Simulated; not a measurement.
The system is CuO2.

```xyz
6
Lattice="1.4126 -5.2107 0.0000 1.4126 5.2107 0.0000 0.0000 0.0000 4.3434" Properties=species:S:1:pos:R:3 pbc="T T T"
Cu    1.4126    3.4677    3.2576
Cu    1.4126   -3.4677    1.0859
O     1.4126   -3.0115    3.2576
O     1.4126    3.0115    1.0859
O     1.4126   -0.5366    3.2576
O     1.4126    0.5366    1.0859
```

The cell comes from a database or a generator and needn't be the stable form of this composition.

```yaml
Program: an electronic-structure code
Task: relaxation of cell and atoms
Functional: r2SCAN
Potentials_or_basis: built-in PAW
Cutoff: "500 eV (not typed: the program's choice for these potentials)"
k_mesh: 10 × 10 × 6
Occupations: fermi-dirac, width 0.05 eV
Spin: no spin polarisation
```

At the start: volume 10.66 Å³/atom.

Q: Where does the relaxation end?

A: It ends after 9 steps and the volume is 9.68 Å³/atom (-9.1 %); space group Cmcm (No. 63, to 0.05 Å).

Step by step:
```tsv
step	energy change (eV)	largest force (eV/Å)	volume (Å³)
1	0.0000	0.5568	63.94
2	-0.1211	0.3774	60.21
3	-0.1514	0.1949	56.06
4	-0.1653	0.0799	58.07
5	-0.1694	0.2382	58.62
6	-0.1733	0.0317	58.17
7	-0.1736	0.0058	58.10
8	-0.1736	0.0003	58.10
9	-0.1683	0.0005	58.10
```

Final structure:
```yaml
crystal:
  lattice:
    - [1.37752, -4.87208, 0.00000]
    - [1.37752, 4.87208, 0.00000]
    - [0.00000, 0.00000, 4.32845]
  atoms:
    - { symbol: Cu, position: [0.15682, 0.84318, 0.75000] }
    - { symbol: Cu, position: [0.84318, 0.15682, 0.25000] }
    - { symbol: O, position: [0.78311, 0.21689, 0.75000] }
    - { symbol: O, position: [0.21689, 0.78311, 0.25000] }
    - { symbol: O, position: [0.53241, 0.46759, 0.75000] }
    - { symbol: O, position: [0.46759, 0.53241, 0.25000] }
```

Caveat: the plane-wave basis is chosen anew once the cell has moved, so the energies of steps on either side of that aren't comparable; the run has no spin polarisation; the PAW data sets come from PBE, with cores solved anew for the run's functional, which leaves a small shift of forces and pressure.

Time and hardware: a run of the r2SCAN cell relaxation behind this (6 atoms in its input) took 3.1 min of wall time on 2 threads of Arm Neoverse V1, with a peak memory of 0.79 GiB. The command was `dft run input.yaml --threads 2 --pin off --max-ram 5632MiB --backend cpu --events-out ev --progress --plain --runs-dir out`. The host was shared, and the program was a development build.
